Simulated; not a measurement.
# BeGe: one candidate of a structure search, part 2 of 3

Aim: relax a trial structure of BeGe and see where it ends.

DFT PBE+D3(BJ), scalar-relativistic, plane waves, PAW. The steps go on from the part before.

## Step 4: Coarse relaxation, continued

The end of the coarse run is made exact in the group found at a tolerance of 0.06 Å and reduced to its primitive cell.

File input.yaml:

```yaml
crystal:
  lattice:
    - [3.9284259547, 0.0, 0.0]
    - [-1.9642129773, 3.4021166737, 0.0]
    - [0.0, 0.0, 2.4434570924]
  atoms:
    - { symbol: Be, position: [0.6666666667, 0.3333333333, 0.0] }
    - { symbol: Ge, position: [0.0, 0.0, 0.0] }
basis:
  ecutwfc: 420
kpoints:
  mp_grid: { grid: [6, 6, 8] }
hamiltonian:
  xc: pbe
  dispersion: d3bj
scf:
  occupations: { method: gaussian, width: 0.1 }
  lower_state_search: "off"
output:
  forces: true
  stress: true
  eigenvalues: true
relax:
  adjacent_minimum: "off"
  f_tol: 0.04
  max_steps: 70
  cell: { stress_tol: 0.4 }
```

The run is started by

```console
> dft run input.yaml --threads 1 --pin off --max-ram 2048MiB --backend cpu --events-out ev --progress --plain --runs-dir out
```

Log:

```text
Warning: RAYON_NUM_THREADS=1 ignored (pool sized by the plan → 1); use --threads N
Engine: dft, x86_64-unknown-linux-gnu
Pseudopotentials: kind: paw
Pseudopotential: Be, paw, valence charge 2, recommended cutoff 420 eV (normal), Be.paw
Pseudopotential: Ge, paw, valence charge 14, recommended cutoff 420 eV (normal), Ge.paw
Functional definition: PBE
  parameter kappa = 0.804
  parameter beta = 0.06672455060314922
  exchange = pbe_x(kappa = kappa, mu = beta*pi^2/3)
  correlation = pbe_c(beta = beta)
Crystal: 2 atoms, lattice volume = 32.657 Å³
Basis set: ecut = 420 eV, 633 PW (Γ), exchange–correlation on 54×54×36 points (8 copies of the dense FFT grid, shifted against one another)
Bands: 12, of which v1, the nominal top of the filled ones, is band 8 counted from 1 (7 counted from 0)
Symmetry: 12 space group operations
Space group: P-6m2 (ITA 187), of the structure as read, at distance tolerance 3.2e-5 Å
k-points: 35 of 288 (time reversal used)
Non-local potential: Be, projectors of the file, l = 0: 2, l = 1: 2, l = 2: 1
Non-local potential: Ge, projectors of the file, l = 0: 2, l = 1: 2, l = 2: 3, l = 3: 1
PAW form: soft (Blöchl's): semilocal exchange-correlation on the pseudo side does not see the compensation charge
PAW one-centre angular grid: Be, 110 points (default); XC on 64 Gauss nodes
PAW one-centre angular grid: Ge, 590 points (default); XC on 64 Gauss nodes
Initial density: superposition of atomic densities (neutral atoms: chi_scale 0, normalization atom), corrected by the library's trained network
Initial wavefunctions: pseudopotential atomic-orbital guess
Functional: x = pbe(κ = 0.804, μ = 0.2195149727645171), c = pbe(β = 0.06672455060314922)
SCF iter   1: F=—  HF=-4387.086202 eV  |F-HF|=—  |Δ(HF+E_count)|=         —  Δρ=6.96e-3  dr2=2.58e-2  ethr=1.77e-3  ⟨swp⟩=5.1  Hψ=2495  notcnv=0
preconditioner: auto → LDOS  [metal: Δε(μ)=0.041 eV  Ē_g=22.343 eV  σ=0.100 eV  W_gap=0.23  n_scr=6 (ndim 8)  ℏωp=26.0 eV  f_vac=0.017  D(μ)=1.10/eV (n_scr^D=6)  β→1.0]
SCF iter   2: F=—  HF=-4387.078801 eV  |F-HF|=—  |Δ(HF+E_count)|=   7.40e-3  Δρ=2.67e-3  dr2=2.27e-3  ethr=1.61e-4  ⟨swp⟩=2.8  Hψ=1020  notcnv=0  defer=4
preconditioner: auto → none  [metal: Δε(μ)=0.028 eV  Ē_g=22.169 eV  σ=0.100 eV  W_gap=0.16  n_scr=6 (ndim 8)  ℏωp=26.0 eV  f_vac=0.008  D(μ)=1.24/eV (n_scr^D=8)  β→0.5]
SCF iter   3: F=—  HF=-4387.077996 eV  |F-HF|=—  |Δ(HF+E_count)|=   8.05e-4  Δρ=4.82e-4  dr2=4.20e-5  ethr=1.42e-5  ⟨swp⟩=2.0  Hψ=690  notcnv=0  defer=4
SCF iter   4: F=—  HF=-4387.077965 eV  |F-HF|=—  |Δ(HF+E_count)|=   3.12e-5  Δρ=2.14e-4  dr2=8.31e-6  ethr=2.62e-7  ⟨swp⟩=2.0  Hψ=676  notcnv=0  defer=4
SCF iter   5: F=—  HF=-4387.077975 eV  |F-HF|=—  |Δ(HF+E_count)|=   1.04e-5  Δρ=5.68e-5  dr2=1.06e-6  ethr=5.19e-8  ⟨swp⟩=3.0  Hψ=695  notcnv=0  defer=4
SCF iter   6: F=-4387.077976 eV  HF=-4387.077976 eV  |F-HF|=3.94e-8  |Δ(HF+E_count)|=   4.66e-7  Δρ=1.09e-5  dr2=2.39e-8  ethr=6.25e-10  ⟨swp⟩=3.3  Hψ=1583  notcnv=0
SCF 1 converged in 6 iterations: F = -4387.077976 eV  dr2 = 2.39e-8
relax step   1: F+E_penalty+E_count = -4387.07797587 eV  Δ(F+E_penalty+E_count) = +0.000e0 eV  max|allowed force component| = 7.401e-17 eV/Å  Δτ_max = 0.0000 Å  P = +2.614 GPa  Ω = 32.657 Å³  (6 SCF iters, dr2 threshold 1.00e-7 eV, accepted)
Crystal: 2 atoms, lattice volume = 33.437 Å³
Basis set: ecut = 420 eV, 657 PW (Γ), exchange–correlation on 54×54×36 points (8 copies of the dense FFT grid, shifted against one another)
Initial density: handed on by an earlier stage of this run
Initial wavefunctions: those handed on with the density
iter 1 solved again at ethr=8.81e-5 eV; its pass at ethr=3.10e-3 eV (dr2=1.41e-2 eV) is discarded
SCF iter   1: F=—  HF=-4387.167669 eV  |F-HF|=—  |Δ(HF+E_count)|=         —  Δρ=5.87e-3  dr2=1.45e-2  ethr=8.81e-5  ⟨swp⟩=1.0  Hψ=3000  notcnv=0
preconditioner: auto → none  [insulator: Δε(μ)=0.119 eV  Ē_g=22.074 eV  σ=0.100 eV  W_gap=0.52  n_scr=6 (ndim 8)  ℏωp=25.7 eV  f_vac=0.007  D(μ)=0.81/eV (n_scr^D=6)  ε∞_Penn≈2.4]
SCF iter   2: F=—  HF=-4387.163562 eV  |F-HF|=—  |Δ(HF+E_count)|=   4.11e-3  Δρ=2.12e-3  dr2=1.75e-3  ethr=8.81e-5  ⟨swp⟩=1.0  Hψ=420  notcnv=0
SCF iter   3: F=—  HF=-4387.163145 eV  |F-HF|=—  |Δ(HF+E_count)|=   4.17e-4  Δρ=2.36e-4  dr2=2.21e-5  ethr=1.09e-5  ⟨swp⟩=1.9  Hψ=479  notcnv=0
SCF iter   4: F=—  HF=-4387.163138 eV  |F-HF|=—  |Δ(HF+E_count)|=   6.77e-6  Δρ=1.07e-4  dr2=2.25e-6  ethr=1.38e-7  ⟨swp⟩=2.0  Hψ=699  notcnv=0
SCF iter   5: F=-4387.163140 eV  HF=-4387.163140 eV  |F-HF|=4.65e-8  |Δ(HF+E_count)|=   1.34e-6  Δρ=2.57e-5  dr2=1.31e-7  ethr=1.25e-9  ⟨swp⟩=3.1  Hψ=1789  notcnv=0
SCF 2 converged in 5 iterations: F = -4387.163140 eV  dr2 = 1.31e-7
relax step   2: F+E_penalty+E_count = -4387.16313970 eV  Δ(F+E_penalty+E_count) = -8.516e-2 eV  max|allowed force component| = 1.434e-16 eV/Å  Δτ_max = 0.0000 Å  P = +0.500 GPa  Ω = 33.437 Å³  energy of the carried Pulay correction = -1.684e-4 eV  (5 SCF iters, dr2 threshold 2.00e-7 eV, accepted)
Crystal: 2 atoms, lattice volume = 33.598 Å³
Basis set: ecut = 420 eV, 669 PW (Γ), exchange–correlation on 54×54×36 points (8 copies of the dense FFT grid, shifted against one another)
iter 1 solved again at ethr=3.43e-7 eV; its pass at ethr=3.10e-3 eV (dr2=5.49e-5 eV) is discarded
SCF iter   1: F=—  HF=-4387.163662 eV  |F-HF|=—  |Δ(HF+E_count)|=         —  Δρ=3.34e-4  dr2=5.81e-5  ethr=3.43e-7  ⟨swp⟩=2.1  Hψ=2823  notcnv=0
preconditioner: auto → none  [metal: Δε(μ)=0.099 eV  Ē_g=22.066 eV  σ=0.100 eV  W_gap=0.44  n_scr=6 (ndim 8)  ℏωp=25.6 eV  f_vac=0.006  D(μ)=0.88/eV (n_scr^D=6)]
SCF iter   2: F=—  HF=-4387.163644 eV  |F-HF|=—  |Δ(HF+E_count)|=   1.76e-5  Δρ=1.05e-4  dr2=5.09e-6  ethr=3.43e-7  ⟨swp⟩=1.6  Hψ=455  notcnv=0
SCF iter   3: F=—  HF=-4387.163643 eV  |F-HF|=—  |Δ(HF+E_count)|=   6.06e-7  Δρ=3.11e-5  dr2=4.13e-7  ethr=3.18e-8  ⟨swp⟩=2.6  Hψ=634  notcnv=0
SCF iter   4: F=-4387.163643 eV  HF=-4387.163643 eV  |F-HF|=1.58e-8  |Δ(HF+E_count)|=   3.19e-8  Δρ=1.03e-5  dr2=2.60e-8  ethr=1.25e-9  ⟨swp⟩=5.0  Hψ=1929  notcnv=0
SCF 3 converged in 4 iterations: F = -4387.163643 eV  dr2 = 2.60e-8
relax step   3: F+E_penalty+E_count = -4387.16364346 eV  Δ(F+E_penalty+E_count) = -5.038e-4 eV  max|allowed force component| = 1.018e-16 eV/Å  Δτ_max = 0.0000 Å  P = +0.187 GPa  Ω = 33.598 Å³  energy of the carried Pulay correction = -1.975e-4 eV  (4 SCF iters, dr2 threshold 2.00e-7 eV, accepted)
Initial wavefunctions: pseudopotential atomic-orbital guess (no wavefunctions were taken with the density)
iter 1 solved again at ethr=5.50e-7 eV; its pass at ethr=3.10e-3 eV (dr2=8.80e-5 eV) is discarded
SCF iter   1: F=—  HF=-4387.159925 eV  |F-HF|=—  |Δ(HF+E_count)|=         —  Δρ=1.27e-3  dr2=1.26e-5  ethr=5.50e-7  ⟨swp⟩=2.1  Hψ=3472  notcnv=0
preconditioner: auto → none  [metal: Δε(μ)=0.095 eV  Ē_g=22.065 eV  σ=0.100 eV  W_gap=0.43  n_scr=6 (ndim 8)  ℏωp=25.6 eV  f_vac=0.006  D(μ)=0.89/eV (n_scr^D=6)]
SCF iter   2: F=—  HF=-4387.162932 eV  |F-HF|=—  |Δ(HF+E_count)|=   3.01e-3  Δρ=6.37e-4  dr2=3.09e-6  ethr=7.84e-8  ⟨swp⟩=2.0  Hψ=506  notcnv=0
SCF iter   3: F=—  HF=-4387.163881 eV  |F-HF|=—  |Δ(HF+E_count)|=   9.49e-4  Δρ=6.76e-5  dr2=7.31e-8  ethr=1.93e-8  ⟨swp⟩=2.0  Hψ=487  notcnv=0
SCF iter   4: F=—  HF=-4387.163893 eV  |F-HF|=—  |Δ(HF+E_count)|=   1.11e-5  Δρ=6.72e-6  dr2=1.54e-8  ethr=4.57e-10  ⟨swp⟩=2.0  Hψ=699  notcnv=0
SCF iter   5: F=-4387.163893 eV  HF=-4387.163893 eV  |F-HF|=1.73e-10  |Δ(HF+E_count)|=   4.34e-9  Δρ=1.53e-6  dr2=7.77e-10  ethr=8.00e-12  ⟨swp⟩=2.9  Hψ=1609  notcnv=0
SCF 4 converged in 5 iterations: F = -4387.163893 eV  dr2 = 7.77e-10
relax step   4: F+E_penalty+E_count = -4387.16389253 eV  Δ(F+E_penalty+E_count) = -2.491e-4 eV  max|allowed force component| = 9.714e-17 eV/Å  Δτ_max = 0.0000 Å  P = +0.195 GPa  Ω = 33.598 Å³  stress off target by 3.36e-1 GPa  SCF on the basis re-selected at this cell (its energy is not comparable with the rows above)  (5 SCF iters)
basis re-selected at this cell: Δ(F+E_penalty+E_count) = -2.491e-4 eV, ΔP = +0.008 GPa vs the last step (what re-selecting the basis moved, of the pressure what is left beyond the Pulay correction that the steps carried, after the strain that the cell walked since its last selection, with what the two solves' SCF thresholds leave and, on support functions, any second-order correction that the steps lacked; it is no measure of the basis error at this ecutwfc). This SCF's stress stands 3.36e-1 GPa from its target on what of the cell is left free (relax.cell.stress_tol is 4.00e-1 GPa) and its largest allowed force component is 9.71e-17 eV/Å (relax.f_tol is 4.00e-2 eV/Å): within both
SCF converged after 5 iterations
Free energy (F): -4387.163893 eV
Harris-Foulkes:  -4387.163893 eV  (|F-HF|=1.73e-10)
Internal energy: -4387.159454 eV  (E = F + TS)
E sigma→0 (E₀):  -4387.161673 eV
Entropy (-TS):   -0.004438 eV (-2.219 meV/atom)
Fermi energy:    6.869957 eV
--- Per-component energies (eV) ---
  E_band       = -157.479770
  E_kinetic    = 129.296731
  E_local      = -2600.171051  (includes V_loc(G=0)·N_el)
  E_nonlocal   = 422.523142
  E_hartree    = 1143.387009
  E_xc         = -94.216401
  E_vxc        = -83.905467  (∫ρ·V_xc dr)
  E_paw        = -2078.099759  (= ΣΔE_a)
  E_vpaw       = -311.996656  (= ΣTr[D̂ρ^β])
  E_aug_tail   = 0.000323  (compensation charges beyond the density's cutoff)
  E_ewald      = -1309.340536
  E_disp       = -0.538912  (pairwise vdW)
  E_smearing   = -0.004438  (= −TS)
  E_closure    = 0.000000  (closes the sum)
  Σ components = -4387.163893   (vs F -4387.163893, Δ=0.00e0)
--- Forces (eV/Å), atoms counted from 1 ---
  atom   1  Be     0.00000000    -0.00000000     0.00000000
  atom   2  Ge    -0.00000000     0.00000000     0.00000000
  max |Σ_I F_I| component: 1.02e-16 eV/Å
--- Stress (GPa, compression-positive) ---
        0.125084      -0.000000       0.000000
       -0.000000       0.125084       0.000000
        0.000000       0.000000       0.336144
  P = ⅓ Tr σ = 0.1954 GPa (1.954 kbar)
--- Band table (eV; the first three rows and the last of 35) ---
  k-point 0: bands = ["-17.3808", "-17.1242", "-17.1242", "-17.0950", "-17.0950", "-4.4562", "6.2239", "6.2239", "9.0256", "10.8701", "10.8701", "15.2372"]
  k-point 1: bands = ["-17.3342", "-17.1219", "-17.1219", "-17.1129", "-17.1129", "-4.1186", "6.5371", "6.5371", "9.1930", "11.1873", "11.1873", "12.1914"]
  k-point 2: bands = ["-17.2217", "-17.1562", "-17.1562", "-17.1160", "-17.1160", "-3.1029", "7.4193", "7.4193", "7.9827", "9.8306", "12.1096", "12.1096"]
  k-point 34: bands = ["-17.2211", "-17.2199", "-17.1013", "-17.1005", "-17.0576", "1.7373", "4.0501", "6.0046", "6.0930", "6.4962", "11.5688", "16.7366"]
--- Relaxed structure (3 steps of the walk, 3 accepted, 1 SCFs on fresh bases) ---
  F+E_penalty+E_count = -4387.16389253 eV   max|allowed force component| = 9.714e-17 eV/Å   (the final SCF, on the basis selected at the relaxed cell)
  cell:  # Å, volume = 33.5980 Å³
    - [3.885997876347957, -2.8555645404730978e-11, 0.0]
    - [-1.9429989381492487, 3.3653728799839886, 0.0]
    - [0.0, 0.0, 2.569079412226131]
  atoms:
    - { symbol: Be, position: [0.6666666666666665, 0.3333333333333332, 0.0] }
    - { symbol: Ge, position: [-3.700743415524894e-17, 6.038373961999828e-34, 0.0] }
```

Run time: 18 s. Hardware: 1 thread of AMD EPYC, shared host; peak memory 0.37 GiB.

The steps of the relaxation:

```csv
step,energy from step 1 (eV/cell),largest force component (eV/Å),pressure (GPa),volume (Å³)
1,0.0000,0.0000,2.61,32.66
2,-0.0852,0.0000,0.50,33.44
3,-0.0857,0.0000,0.19,33.60
4,-0.0859,0.0000,0.20,33.60
```

Step 1 is the start. Step 4 repeats the geometry before it on a plane-wave basis chosen anew for that cell, so its energy need not be comparable with the rows above.

|  | before | after | change |
| --- | --- | --- | --- |
| a (Å) | 3.928 | 3.886 | -1.1 % |
| b (Å) | 3.928 | 3.886 | -1.1 % |
| c (Å) | 2.443 | 2.569 | +5.1 % |
| volume (Å³/atom) | 16.33 | 16.80 | +2.9 % |
| shortest distance (Å) | 2.268 | 2.244 | -1.1 % |
| space group (0.01 Å) | P-6m2 | P-6m2 | same |

Forces and stress were held to the start's 12 operations: a distortion of lower symmetry was not tested.

(Continued in part 3 of 3.)
